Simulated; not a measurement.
# TiPd3: stress in a strained cell

TiPd3 is deformed so: equal xy, yz and zx engineering shear strains of -1 %. What stress and forces result, by LAPW, PAW and all-electron datasets made for the crystal?

Program: an electronic-structure code. Level of theory: DFT LDA, scalar-relativistic. These are calculated values, not measurements.

**1. The system as given**

Symmetry: Pm-3m, No. 221, cubic system. The conventional cell has a = 3.820 Å, b = 3.820 Å, c = 3.820 Å, α = 90.00°, β = 90.00°, γ = 90.00°. Ti (site symmetry m-3m) is surrounded by 12 Pd at 2.70 Å. Pd (site symmetry 4/mmm) is surrounded by 8 Pd at 2.70 Å and 4 Ti at 2.70 Å.

Coordinates:

```cif
data_structure
_symmetry_space_group_name_H-M 'P 1'
_symmetry_Int_Tables_number 1
_cell_length_a 3.8200
_cell_length_b 3.8200
_cell_length_c 3.8200
_cell_angle_alpha 90.000
_cell_angle_beta 90.000
_cell_angle_gamma 90.000
_cell_volume 55.74
loop_
_atom_site_label
_atom_site_type_symbol
_atom_site_fract_x
_atom_site_fract_y
_atom_site_fract_z
_atom_site_occupancy
Ti1 Ti 0.00000 0.00000 0.00000 1
Pd1 Pd 0.00000 0.50000 0.50000 1
Pd2 Pd 0.50000 0.00000 0.50000 1
Pd3 Pd 0.50000 0.50000 0.00000 1
```

Atoms are numbered in the order of the input: Ti1, Pd2, Pd3, Pd4.

**2. The deformed structure**

Space group Pm-3m before, R-3m after.

**3. All-electron LAPW**

input.yaml

```yaml
crystal:
  lattice:
    - [3.82, -0.0191, -0.0191]
    - [-0.0191, 3.82, -0.0191]
    - [-0.0191, -0.0191, 3.82]
  atoms:
    - { symbol: Ti, position: [0.0, 0.0, 0.0] }
    - { symbol: Pd, position: [0.0, 0.5, 0.5] }
    - { symbol: Pd, position: [0.5, 0.0, 0.5] }
    - { symbol: Pd, position: [0.5, 0.5, 0.0] }
kpoints:
  mp_grid: { grid: [11, 11, 11] }
  band_path:
    path:
      - [0.0, 0.0, 0.0]
      - [0.5, 0.0, 0.0]
      - [0.5, -0.5, 0.5]
      - [0.4901240068, -0.5098759932, 0.4901240068]
      - [0.4901240068, 0.4901240068, 0.4901240068]
      - [0.0, 0.0, 0.0]
      - [0.5, -0.5, 0.0]
    npoints: 5
scf:
  occupations: { method: fermi_dirac, width: 0.05 }
hamiltonian:
  xc: lda
  pseudopotentials: { kind: all_electron, lapw: { basis_error: 0.001 } }
output:
  forces: true
  stress: true
  eigenvalues: true
```

Launch:

```bash
$ dft run input.yaml --threads 1 --pin off --max-ram 4096MiB --backend cpu --events-out ev --progress --plain --runs-dir out
```

The program printed (excerpt; [...] marks lines left out):

```text
LAPW: plane waves up to 8.584 Å⁻¹, error target 1.0e-3 eV per atom; small_component_spin mean_spin; Ti in spheres of 1.344 Å, 12 of its electrons in bands, Dirac shells []; Pd in spheres of 1.344 Å, 28 of its electrons in bands, Dirac shells []
[...]
Pseudopotentials: kind: all_electron
Pseudopotential: Ti, LAPW, valence charge 12, Koelling and Harmon's equation, gaussian nucleus
Pseudopotential: Pd, LAPW, valence charge 28, Koelling and Harmon's equation, gaussian nucleus
Functional definition: SPW92
[...]
Crystal: 4 atoms, lattice volume = 55.739 Å³
Basis set: ecut = 280.74715189296325 eV, 617 PW (Γ), exchange–correlation at level 2
Bands: 58, of which v1, the nominal top of the filled ones, is band 48 counted from 1 (47 counted from 0)
Symmetry: 12 space group operations
Space group: R-3m (ITA 166), of the structure as read, at distance tolerance 3.8e-5 Å
k-points: 146 of 1331
[...]
SCF iter   1: F=—  HF=-434732.680306 eV  |F-HF|=—  |Δ(HF+E_count)|=         —  Δρ=2.01e-1  dr2=5.10e1  ethr=5.31e-2  ⟨swp⟩=2.0  Hψ=52295  notcnv=0
[...]
the basis was enlarged: its passes take 530.9 KiB over the memory plan, 1 of 1 planned eigensolver slots
[...]
SCF iter  14: F=-434722.542631 eV  HF=-434722.542631 eV  |F-HF|=6.16e-8  |Δ(HF+E_count)|=   8.91e-9  Δρ=4.24e-6  dr2=1.14e-8  ethr=1.32e-10  ⟨swp⟩=2.0  Hψ=24910  notcnv=0
[...]
NSCF: frozen V_eff on 31 k-points
SCF converged after 14 iterations
Free energy (F): -434722.542631 eV
[...]
E sigma→0 (E₀):  -434722.536744 eV
Entropy (-TS):   -0.011776 eV (-2.944 meV/atom)
Fermi energy:    22.412964 eV
[...]
--- Forces (eV/Å), atoms counted from 1 ---
  atom   1  Ti     0.00000000     0.00000000     0.00000000
  atom   2  Pd     0.00000000     0.00000000     0.00000000
  atom   3  Pd     0.00000000     0.00000000    -0.00000000
  atom   4  Pd    -0.00000000    -0.00000000     0.00000000
[...]
--- Stress (GPa, compression-positive) ---
        2.428714       1.394211       1.394211
        1.394211       2.428714       1.394211
        1.394211       1.394211       2.428714
  P = ⅓ Tr σ = 2.4287 GPa (24.287 kbar)
--- Band table (eV; the first three rows and the last of 146) ---
[...]
```

It took 3.8 min on 1 thread of Intel Xeon Platinum 8175M at 2.50GHz (Skylake/Cascade Lake), shared host; peak memory 1.4 GiB.

This run gives: pressure 2.43 GPa; no gap.

**4. Frozen-core PAW**

input.yaml

```yaml
crystal:
  lattice:
    - [3.82, -0.0191, -0.0191]
    - [-0.0191, 3.82, -0.0191]
    - [-0.0191, -0.0191, 3.82]
  atoms:
    - { symbol: Ti, position: [0.0, 0.0, 0.0] }
    - { symbol: Pd, position: [0.0, 0.5, 0.5] }
    - { symbol: Pd, position: [0.5, 0.0, 0.5] }
    - { symbol: Pd, position: [0.5, 0.5, 0.0] }
kpoints:
  mp_grid: { grid: [11, 11, 11] }
scf:
  occupations: { method: fermi_dirac, width: 0.05 }
hamiltonian:
  xc: lda
  pseudopotentials: { kind: paw }
output:
  forces: true
  stress: true
  eigenvalues: true
  efg: { contact_densities: true }
```

Launch:

```bash
$ dft run input.yaml --threads 1 --pin off --max-ram 4096MiB --backend cpu --events-out ev --progress --plain --runs-dir out
```

The program printed (excerpt; [...] marks lines left out):

```text
Pd: output.efg is read without spin–orbit coupling, which moves field gradients at and beside such atoms by some per cent and up to a factor of two; PAW files take it under magnetization.noncollinear and magnetization.spin_orbit
[...]
Pseudopotentials: kind: paw
Pseudopotential: Ti, paw, valence charge 12, recommended cutoff 420 eV (normal)
Pseudopotential: Pd, paw, valence charge 18, recommended cutoff 420 eV (normal)
[... 1 set-up line as earlier in the session ...]
[...]
Crystal: 4 atoms, lattice volume = 55.739 Å³
Basis set: ecut = 420 eV, 1081 PW (Γ)
Bands: 40, of which v1, the nominal top of the filled ones, is band 33 counted from 1 (32 counted from 0)
[... 2 set-up lines as earlier in the session ...]
k-points: 146 of 1331
[...]
--- Stress (GPa, compression-positive) ---
        2.415335       1.393033       1.393033
        1.393033       2.415335       1.393033
        1.393033       1.393033       2.415335
  P = ⅓ Tr σ = 2.4153 GPa (24.153 kbar)
--- PAW observables at the nuclei: V_zz in 10²¹ V/m², potentials from the cell's mean, atoms counted from 1 ---
  atom   1  Ti V_zz =    -0.199322   η = 0.0000   by run symmetry: allowed
            electrostatic potential = -2538.584474 V   contact ρ = 56426.458498 e/Å³
  atom   2  Pd V_zz =    -8.198438   η = 0.1121   by run symmetry: allowed
            electrostatic potential = -7255.798876 V   contact ρ = 862120.305828 e/Å³
  atom   3  Pd V_zz =    -8.198438   η = 0.1121   by run symmetry: allowed
            electrostatic potential = -7255.798876 V   contact ρ = 862120.305828 e/Å³
  atom   4  Pd V_zz =    -8.198438   η = 0.1121   by run symmetry: allowed
            electrostatic potential = -7255.798876 V   contact ρ = 862120.305828 e/Å³
--- Band table (eV; the first three rows and the last of 146) ---
[...]
```

Run time: 15 s. Hardware: 1 thread of Intel Xeon Platinum 8175M at 2.50GHz (Skylake/Cascade Lake), shared host; peak memory 0.6 GiB.

This run gives: pressure 2.42 GPa; no gap; Vzz Ti1 -0.20 (η = 0.00), Pd2 -8.20 (η = 0.11) (10²¹ V/m²).

**5. All-electron PAW on datasets made for the crystal**

Changes to input.yaml since step 4:

```diff
@@ -16,3 +16,3 @@
   xc: lda
-  pseudopotentials: { kind: paw }
+  pseudopotentials: { kind: all_electron, datasets: crystal }
 output:
```

Launch:

```bash
$ dft run input.yaml --threads 1 --pin off --max-ram 4096MiB --backend cpu --events-out ev --progress --plain --runs-dir out
```

The program printed (excerpt; [...] marks lines left out):

```text
[...]
band count auto-derived: 25 (N_el = 34.0; filled up to band 17; 21 by the electrons, moments and atoms)
Pd: output.efg is read without spin–orbit coupling, which moves field gradients at and beside such atoms by some per cent and up to a factor of two; PAW files take it under magnetization.noncollinear and magnetization.spin_orbit
[...]
[... 1 set-up line as earlier in the session ...]
Pseudopotential: Ti, paw, valence charge 12, recommended cutoff 300 eV (normal), Koelling and Harmon's equation, gaussian nucleus
Pseudopotential: Pd, paw, valence charge 18, recommended cutoff 300 eV (normal), Koelling and Harmon's equation, gaussian nucleus
[... 1 set-up line as earlier in the session ...]
[...]
Crystal: 4 atoms, lattice volume = 55.739 Å³
Basis set: ecut = 300 eV, 667 PW (Γ)
Bands: 25, of which v1, the nominal top of the filled ones, is band 17 counted from 1 (16 counted from 0)
[...]
        1.394228       2.427620       1.394228
        1.394228       1.394228       2.427620
  P = ⅓ Tr σ = 2.4276 GPa (24.276 kbar)
  It holds what live shells' own plane waves past their cutoff add
--- PAW observables at the nuclei: V_zz in 10²¹ V/m², potentials from the cell's mean, atoms counted from 1 ---
  atom   1  Ti V_zz =    -0.201626   η = 0.0000   by run symmetry: allowed
            electrostatic potential = -2535.509416 V   contact ρ = 56473.006786 e/Å³
  atom   2  Pd V_zz =    -8.159668   η = 0.1141   by run symmetry: allowed
            electrostatic potential = -7251.749455 V   contact ρ = 862110.740477 e/Å³
  atom   3  Pd V_zz =    -8.159668   η = 0.1141   by run symmetry: allowed
            electrostatic potential = -7251.749455 V   contact ρ = 862110.740479 e/Å³
  atom   4  Pd V_zz =    -8.159668   η = 0.1141   by run symmetry: allowed
            electrostatic potential = -7251.749455 V   contact ρ = 862110.740477 e/Å³
--- Band table (eV; the first three rows and the last of 146) ---
[... band rows left out ...]
[...]
```

Run time: 62 s. Hardware: 1 thread of Intel Xeon Platinum 8175M at 2.50GHz (Skylake/Cascade Lake), shared host; peak memory 1.2 GiB.

This run gives: pressure 2.43 GPa; no gap; Vzz Ti1 -0.20 (η = 0.00), Pd2 -8.16 (η = 0.11) (10²¹ V/m²).

**6. Side by side**

Stress (GPa, compression positive):

| method | xx | yy | zz | yz | xz | xy |
| --- | --- | --- | --- | --- | --- | --- |
| LAPW | 2.43 | 2.43 | 2.43 | 1.39 | 1.39 | 1.39 |
| PAW | 2.42 | 2.42 | 2.42 | 1.39 | 1.39 | 1.39 |
| crystal datasets | 2.43 | 2.43 | 2.43 | 1.39 | 1.39 | 1.39 |

| method | pressure (GPa) | Vzz Ti1 (10²¹ V/m²) | Vzz Pd2 (10²¹ V/m²) | SCF cycles, by the record's count |
| --- | --- | --- | --- | --- |
| LAPW | 2.43 | – | – | 14 |
| PAW | 2.42 | -0.20 | -8.20 | 6 |
| crystal datasets | 2.43 | -0.20 | -8.16 | 10 |

**7. Summary of results**

| quantity | value |
| --- | --- |
| pressure | LAPW 2.43, PAW 2.42, crystal datasets 2.43 GPa |
| largest shear or deviatoric stress (LAPW) | 1.39 GPa |

**Reading.** The largest part of the stress beyond the pressure is 1.39 GPa in size; the atoms are carried along and not relaxed. No run of the undeformed cell stands beside it, so pressure and stress hold what the given cell had before the change, as far as its symmetry allows. PAW: stress within 0.02 GPa of LAPW. Crystal datasets: stress within 0.01 GPa of LAPW.
